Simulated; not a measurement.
# GaPN (quartet): PBE, r2SCAN, PBE0, B3LYP, wB97M-V, B2PLYP over vertical spin and charge gaps and displaced geometries, cc-pVDZ, part 2 of 3

Gaussian basis; cc-pVDZ, all electrons in the functionals, frozen cores in the correlation of double hybrids and RPA. The steps go on from the part before.

### 13 PBE0, charge 0, sextet

in.yaml reads:

```yaml
crystal:
  periodic: [false, false, false]
  atoms:
    - {symbol: N, position_ang: [0.000000, 0.000000, -1.948900]}
    - {symbol: Ga, position_ang: [0.000000, 0.000000, -0.112500]}
    - {symbol: P, position_ang: [0.000000, 0.000000, 2.061400]}
basis:
  gaussian: {orbitals: cc-pVDZ}
magnetization: {spin_polarized: true, initial_magnetization: 5}
hamiltonian: {xc: {name: PBE0}}
output: {orbitals: {seedname: orbitals}}
```

Command:

```bash
dft run in.yaml --threads 1 --pin off --events-out ev --progress --plain --max-ram 2393MiB
```

Standard output (excerpt; [...] marks lines left out):

```text
Functional definition: PBE0
  name "PBE0"
  cite "Adamo & Barone, J. Chem. Phys. 110, 6158 (1999) doi:10.1063/1.478522"
  cite "Perdew, Burke & Ernzerhof, Phys. Rev. Lett. 77, 3865 (1996) doi:10.1103/PhysRevLett.77.3865"
  parent pbe
[...]
652 factors; integrals over basis functions are off by at most 6.2e-4 eV
[...]
mean field -63136.46122181 eV, -2320.2221544710 hartree, gradient 7.3e-6 eV, S^2 8.758528; 2 other end points of the search recorded, 0 dependent functions left out
reference -63136.46124782 eV, -2320.2221554270 hartree; 29, 24 occupied and 30, 35 virtual orbitals, 652 factors
Total energy: -63136.46124782 eV, -2320.2221554270 hartree
```

Wall time 6 s (1 thread of AMD EPYC 7R43, shared host).

From the report: ⟨S²⟩ of the determinant 8.759 (pure sextet: 8.75).

From charge 0, quartet: +2.822 eV.

### 14 PBE0, charge 1, quintet

Edit in.yaml of step 13 so:

```diff
@@ -8,3 +8,4 @@
   gaussian: {orbitals: cc-pVDZ}
-magnetization: {spin_polarized: true, initial_magnetization: 5}
+total_charge: 1
+magnetization: {spin_polarized: true, initial_magnetization: 4}
 hamiltonian: {xc: {name: PBE0}}
```

The command is unchanged.

Standard output (excerpt; [...] marks lines left out):

```text
Functional definition: PBE0
  name "PBE0"
  cite "Adamo & Barone, J. Chem. Phys. 110, 6158 (1999) doi:10.1063/1.478522"
  cite "Perdew, Burke & Ernzerhof, Phys. Rev. Lett. 77, 3865 (1996) doi:10.1103/PhysRevLett.77.3865"
  parent pbe
[...]
652 factors; integrals over basis functions are off by at most 6.2e-4 eV
[...]
mean field -63131.02633102 eV, -2320.0224259182 hartree, gradient 2.2e-5 eV, S^2 6.011021; 3 other end points of the search recorded, 0 dependent functions left out
reference -63131.02635832 eV, -2320.0224269217 hartree; 28, 24 occupied and 31, 35 virtual orbitals, 652 factors
Total energy: -63131.02635832 eV, -2320.0224269217 hartree
```

Run time: 7.5 s. Hardware: 1 thread of AMD EPYC 7R43, shared host.

From the report: ⟨S²⟩ of the determinant 6.011 (pure quintet: 6.00).

From charge 0, quartet: +8.257 eV.

Orbitals, density, ELF and potential are computed afterwards from the orbital file.

Frontier orbitals at PBE0/cc-pVDZ (alpha spin), with the share of their density that lies nearest to each atom:

| orbital | energy (eV) | lies on |
| --- | --- | --- |
| HOMO | -13.93 | P3 84 %; Ga2 13 % |
| LUMO | -7.53 | Ga2 41 %; P3 35 %; N1 25 % |

ELF in a plane through or near 3 of the atoms.

Ten even steps from ' ' (0.00) to '@' (0.94):
```
                                                        
                                                        
                              ..    ..::::::..          
                          ....::::..--==++++==::..      
          ........  ..........----::==++****++--..      
          --====--::::::....::--====**##%%%%##++--..    
        ::++####**++==--::....--++**##%%%%@@@@##++::    
      ..==%%@@%%%%##++::..::::--**##++----%%@@%%**--    
      ::++@@@@##**##**::--##**::**%%::----++@@@@##==    
      ::**@@@@++..****::**==##::++%%--##@@--%%@@%%==    
      --**@@@@++::****::**==**::++%%--##%%--%%@@%%==    
      ::++@@@@##++##**::--##**::**%%::====++@@@@##==    
      ..==%%@@%%%%##++::..--::--**##++----%%@@%%**--    
        ::++####**++==::......--++**####%%@@@@##++::    
          --====--::::::....::======**##%%%%%%++--..    
          ........  ........::----::==++****++--..      
                          ....::::::--==++++==::..      
                              ..    ..::::::..          
                                                        
                                                        
```
The map spans 9.3 Å across and 5.2 Å up, centred on the molecule. Atoms in the plane (x, y in Å): N1 (-1.9, 0.0), Ga2 (-0.1, 0.0), P3 (2.1, 0.0).

On the surface of density 0.002 e/bohr³ the electrostatic potential runs from 3.10 V near N1 to 8.42 V near Ga2.

The spin density lies nearest to N1 48 %; P3 43 %; Ga2 9 %.

### 15 PBE0, displaced geometry v1

in.yaml reads:

```yaml
crystal:
  periodic: [false, false, false]
  atoms:
    - {symbol: N, position_ang: [-0.015433, -0.009008, -1.927260]}
    - {symbol: Ga, position_ang: [-0.016266, -0.025151, -0.102013]}
    - {symbol: P, position_ang: [0.031698, 0.034159, 2.029273]}
basis:
  gaussian: {orbitals: cc-pVDZ}
magnetization: {spin_polarized: true, initial_magnetization: 3}
hamiltonian: {xc: {name: PBE0}}
output: {orbitals: {seedname: orbitals}}
```

The command is unchanged.

Standard output (excerpt; [...] marks lines left out):

```text
Functional definition: PBE0
  name "PBE0"
  cite "Adamo & Barone, J. Chem. Phys. 110, 6158 (1999) doi:10.1063/1.478522"
  cite "Perdew, Burke & Ernzerhof, Phys. Rev. Lett. 77, 3865 (1996) doi:10.1103/PhysRevLett.77.3865"
  parent pbe
[...]
652 factors; integrals over basis functions are off by at most 6.7e-4 eV
[...]
mean field -63139.25603043 eV, -2320.3248617933 hartree, gradient 3.4e-6 eV, S^2 3.831432; 8 other end points of the search recorded, 0 dependent functions left out
reference -63139.25605509 eV, -2320.3248626996 hartree; 28, 25 occupied and 31, 34 virtual orbitals, 652 factors
Total energy: -63139.25605509 eV, -2320.3248626996 hartree
```

Run time: 38 s. Hardware: 1 thread of AMD EPYC 7R43, shared host.

From the report: ⟨S²⟩ of the determinant 3.831 (pure quartet: 3.75).

From charge 0, quartet: +0.028 eV.

### 16 PBE0, displaced geometry v2

in.yaml reads:

```yaml
crystal:
  periodic: [false, false, false]
  atoms:
    - {symbol: N, position_ang: [0.084376, 0.005225, -1.953902]}
    - {symbol: Ga, position_ang: [-0.080498, 0.013599, -0.105909]}
    - {symbol: P, position_ang: [-0.003878, -0.018825, 2.059811]}
basis:
  gaussian: {orbitals: cc-pVDZ}
magnetization: {spin_polarized: true, initial_magnetization: 3}
hamiltonian: {xc: {name: PBE0}}
output: {orbitals: {seedname: orbitals}}
```

The command is unchanged.

Standard output (excerpt; [...] marks lines left out):

```text
Functional definition: PBE0
  name "PBE0"
  cite "Adamo & Barone, J. Chem. Phys. 110, 6158 (1999) doi:10.1063/1.478522"
  cite "Perdew, Burke & Ernzerhof, Phys. Rev. Lett. 77, 3865 (1996) doi:10.1103/PhysRevLett.77.3865"
  parent pbe
[...]
652 factors; integrals over basis functions are off by at most 6.2e-4 eV
[...]
mean field -63139.27574684 eV, -2320.3255863582 hartree, gradient 6.5e-6 eV, S^2 3.838501; 7 other end points of the search recorded, 0 dependent functions left out
reference -63139.27577158 eV, -2320.3255872675 hartree; 28, 25 occupied and 31, 34 virtual orbitals, 652 factors
Total energy: -63139.27577158 eV, -2320.3255872675 hartree
```

It took 29 s on 1 thread of AMD EPYC 7R43, shared host.

From the report: ⟨S²⟩ of the determinant 3.839 (pure quartet: 3.75).

From charge 0, quartet: +0.008 eV.

### 17 B3LYP, charge 0, quartet

in.yaml reads:

```yaml
crystal:
  periodic: [false, false, false]
  atoms:
    - {symbol: N, position_ang: [0.000000, 0.000000, -1.948900]}
    - {symbol: Ga, position_ang: [0.000000, 0.000000, -0.112500]}
    - {symbol: P, position_ang: [0.000000, 0.000000, 2.061400]}
basis:
  gaussian: {orbitals: cc-pVDZ}
magnetization: {spin_polarized: true, initial_magnetization: 3}
hamiltonian: {xc: {name: B3LYP}}
```

Launched as before.

Standard output (excerpt; [...] marks lines left out):

```text
Functional definition: B3LYP
  name "B3LYP"
  cite "Stephens, Devlin, Chabalowski & Frisch, J. Phys. Chem. 98, 11623 (1994) doi:10.1021/j100096a001"
  cite "Becke, Phys. Rev. A 38, 3098 (1988) doi:10.1103/PhysRevA.38.3098"
  cite "Lee, Yang & Parr, Phys. Rev. B 37, 785 (1988) doi:10.1103/PhysRevB.37.785"
  cite "Vosko, Wilk & Nusair, Can. J. Phys. 58, 1200 (1980) doi:10.1139/p80-159"
[...]
652 factors; integrals over basis functions are off by at most 6.2e-4 eV
[...]
mean field -63153.16762151 eV, -2320.8361033359 hartree, gradient 2.8e-5 eV, S^2 3.820270; 6 other end points of the search recorded, 0 dependent functions left out
reference -63153.16782740 eV, -2320.8361109024 hartree; 28, 25 occupied and 31, 34 virtual orbitals, 652 factors
Total energy: -63153.16782740 eV, -2320.8361109024 hartree
```

Wall time 7 s (1 thread of AMD EPYC 7R43, shared host).

From the report: ⟨S²⟩ of the determinant 3.820 (pure quartet: 3.75).

### 18 B3LYP, charge 0, sextet

Edit in.yaml of step 17 so:

```diff
@@ -8,3 +8,3 @@
   gaussian: {orbitals: cc-pVDZ}
-magnetization: {spin_polarized: true, initial_magnetization: 3}
+magnetization: {spin_polarized: true, initial_magnetization: 5}
 hamiltonian: {xc: {name: B3LYP}}
```

Same command.

Standard output (excerpt; [...] marks lines left out):

```text
Functional definition: B3LYP
  name "B3LYP"
  cite "Stephens, Devlin, Chabalowski & Frisch, J. Phys. Chem. 98, 11623 (1994) doi:10.1021/j100096a001"
  cite "Becke, Phys. Rev. A 38, 3098 (1988) doi:10.1103/PhysRevA.38.3098"
  cite "Lee, Yang & Parr, Phys. Rev. B 37, 785 (1988) doi:10.1103/PhysRevB.37.785"
  cite "Vosko, Wilk & Nusair, Can. J. Phys. 58, 1200 (1980) doi:10.1139/p80-159"
[...]
652 factors; integrals over basis functions are off by at most 6.2e-4 eV
[...]
mean field -63150.20793864 eV, -2320.7273369969 hartree, gradient 5.8e-6 eV, S^2 8.756998; 5 other end points of the search recorded, 0 dependent functions left out
reference -63150.20814161 eV, -2320.7273444557 hartree; 29, 24 occupied and 30, 35 virtual orbitals, 652 factors
Total energy: -63150.20814161 eV, -2320.7273444557 hartree
```

Wall time 8 s (1 thread of AMD EPYC 7R43, shared host).

From the report: ⟨S²⟩ of the determinant 8.757 (pure sextet: 8.75).

From charge 0, quartet: +2.960 eV.

### 19 B3LYP, charge 1, quintet

Edit in.yaml of step 18 so:

```diff
@@ -8,3 +8,4 @@
   gaussian: {orbitals: cc-pVDZ}
-magnetization: {spin_polarized: true, initial_magnetization: 5}
+total_charge: 1
+magnetization: {spin_polarized: true, initial_magnetization: 4}
 hamiltonian: {xc: {name: B3LYP}}
```

Launched as before.

Standard output (excerpt; [...] marks lines left out):

```text
Functional definition: B3LYP
  name "B3LYP"
  cite "Stephens, Devlin, Chabalowski & Frisch, J. Phys. Chem. 98, 11623 (1994) doi:10.1021/j100096a001"
  cite "Becke, Phys. Rev. A 38, 3098 (1988) doi:10.1103/PhysRevA.38.3098"
  cite "Lee, Yang & Parr, Phys. Rev. B 37, 785 (1988) doi:10.1103/PhysRevB.37.785"
  cite "Vosko, Wilk & Nusair, Can. J. Phys. 58, 1200 (1980) doi:10.1139/p80-159"
[...]
652 factors; integrals over basis functions are off by at most 6.2e-4 eV
[...]
mean field -63144.76306669 eV, -2320.5272416432 hartree, gradient 9.9e-6 eV, S^2 6.009088; 3 other end points of the search recorded, 0 dependent functions left out
reference -63144.76327608 eV, -2320.5272493382 hartree; 28, 24 occupied and 31, 35 virtual orbitals, 652 factors
Total energy: -63144.76327608 eV, -2320.5272493382 hartree
```

Wall time 6.5 s (1 thread of AMD EPYC 7R43, shared host).

From the report: ⟨S²⟩ of the determinant 6.009 (pure quintet: 6.00).

From charge 0, quartet: +8.405 eV.

### 20 B3LYP, displaced geometry v1

in.yaml reads:

```yaml
crystal:
  periodic: [false, false, false]
  atoms:
    - {symbol: N, position_ang: [-0.015433, -0.009008, -1.927260]}
    - {symbol: Ga, position_ang: [-0.016266, -0.025151, -0.102013]}
    - {symbol: P, position_ang: [0.031698, 0.034159, 2.029273]}
basis:
  gaussian: {orbitals: cc-pVDZ}
magnetization: {spin_polarized: true, initial_magnetization: 3}
hamiltonian: {xc: {name: B3LYP}}
```

The command is unchanged.

Standard output (excerpt; [...] marks lines left out):

```text
Functional definition: B3LYP
  name "B3LYP"
  cite "Stephens, Devlin, Chabalowski & Frisch, J. Phys. Chem. 98, 11623 (1994) doi:10.1021/j100096a001"
  cite "Becke, Phys. Rev. A 38, 3098 (1988) doi:10.1103/PhysRevA.38.3098"
  cite "Lee, Yang & Parr, Phys. Rev. B 37, 785 (1988) doi:10.1103/PhysRevB.37.785"
  cite "Vosko, Wilk & Nusair, Can. J. Phys. 58, 1200 (1980) doi:10.1139/p80-159"
[...]
652 factors; integrals over basis functions are off by at most 6.7e-4 eV
[...]
mean field -63153.12493903 eV, -2320.8345347839 hartree, gradient 3.1e-6 eV, S^2 3.814757; 6 other end points of the search recorded, 0 dependent functions left out
reference -63153.12514418 eV, -2320.8345423231 hartree; 28, 25 occupied and 31, 34 virtual orbitals, 652 factors
Total energy: -63153.12514418 eV, -2320.8345423231 hartree
```

Run time: 27 s. Hardware: 1 thread of AMD EPYC 7R43, shared host.

From the report: ⟨S²⟩ of the determinant 3.815 (pure quartet: 3.75).

From charge 0, quartet: +0.043 eV.

### 21 B3LYP, displaced geometry v2

in.yaml reads:

```yaml
crystal:
  periodic: [false, false, false]
  atoms:
    - {symbol: N, position_ang: [0.084376, 0.005225, -1.953902]}
    - {symbol: Ga, position_ang: [-0.080498, 0.013599, -0.105909]}
    - {symbol: P, position_ang: [-0.003878, -0.018825, 2.059811]}
basis:
  gaussian: {orbitals: cc-pVDZ}
magnetization: {spin_polarized: true, initial_magnetization: 3}
hamiltonian: {xc: {name: B3LYP}}
```

Launched as before.

Standard output (excerpt; [...] marks lines left out):

```text
Functional definition: B3LYP
  name "B3LYP"
  cite "Stephens, Devlin, Chabalowski & Frisch, J. Phys. Chem. 98, 11623 (1994) doi:10.1021/j100096a001"
  cite "Becke, Phys. Rev. A 38, 3098 (1988) doi:10.1103/PhysRevA.38.3098"
  cite "Lee, Yang & Parr, Phys. Rev. B 37, 785 (1988) doi:10.1103/PhysRevB.37.785"
  cite "Vosko, Wilk & Nusair, Can. J. Phys. 58, 1200 (1980) doi:10.1139/p80-159"
[...]
652 factors; integrals over basis functions are off by at most 6.2e-4 eV
[...]
mean field -63153.15893420 eV, -2320.8357840831 hartree, gradient 5.3e-6 eV, S^2 3.820309; 8 other end points of the search recorded, 0 dependent functions left out
reference -63153.15914077 eV, -2320.8357916747 hartree; 28, 25 occupied and 31, 34 virtual orbitals, 652 factors
Total energy: -63153.15914077 eV, -2320.8357916747 hartree
```

Wall time 28 s (1 thread of AMD EPYC 7R43, shared host).

From the report: ⟨S²⟩ of the determinant 3.820 (pure quartet: 3.75).

From charge 0, quartet: +0.009 eV.

### 22 wB97M-V, charge 0, quartet

in.yaml reads:

```yaml
crystal:
  periodic: [false, false, false]
  atoms:
    - {symbol: N, position_ang: [0.000000, 0.000000, -1.948900]}
    - {symbol: Ga, position_ang: [0.000000, 0.000000, -0.112500]}
    - {symbol: P, position_ang: [0.000000, 0.000000, 2.061400]}
basis:
  gaussian: {orbitals: cc-pVDZ}
magnetization: {spin_polarized: true, initial_magnetization: 3}
hamiltonian: {xc: {name: wB97M-V}}
output: {orbitals: {seedname: orbitals}}
```

Same command.

Standard output (excerpt; [...] marks lines left out):

```text
Functional definition: wB97M-V
  name "wB97M-V"
  cite "Mardirossian & Head-Gordon, J. Chem. Phys. 144, 214110 (2016) doi:10.1063/1.4952647"
  cite "Becke, J. Chem. Phys. 107, 8554 (1997) doi:10.1063/1.475007"
  cite "Vydrov & Van Voorhis, J. Chem. Phys. 133, 244103 (2010) doi:10.1063/1.3521275"
  # Of w^i u^j: cxij and so on, Table III.
[...]
  gx(w, u) = 1 - cx + cx01*u + cx10*w
[...]
652 factors; integrals over basis functions are off by at most 6.2e-4 eV
162 factors; integrals over basis functions are off by at most 7.4e-6 eV
[...]
mean field -63147.37486650 eV, -2320.6232235159 hartree, gradient 2.4e-5 eV, S^2 3.841932; 4 other end points of the search recorded, 0 dependent functions left out
reference -63147.37490227 eV, -2320.6232248305 hartree; 28, 25 occupied and 31, 34 virtual orbitals, 652 factors
Total energy: -63147.37490227 eV, -2320.6232248305 hartree
```

It took 21 s on 1 thread of AMD EPYC 7R43, shared host; peak memory 0.27 GiB.

From the report: ⟨S²⟩ of the determinant 3.842 (pure quartet: 3.75).

(Part 2 of 3 ends here.)
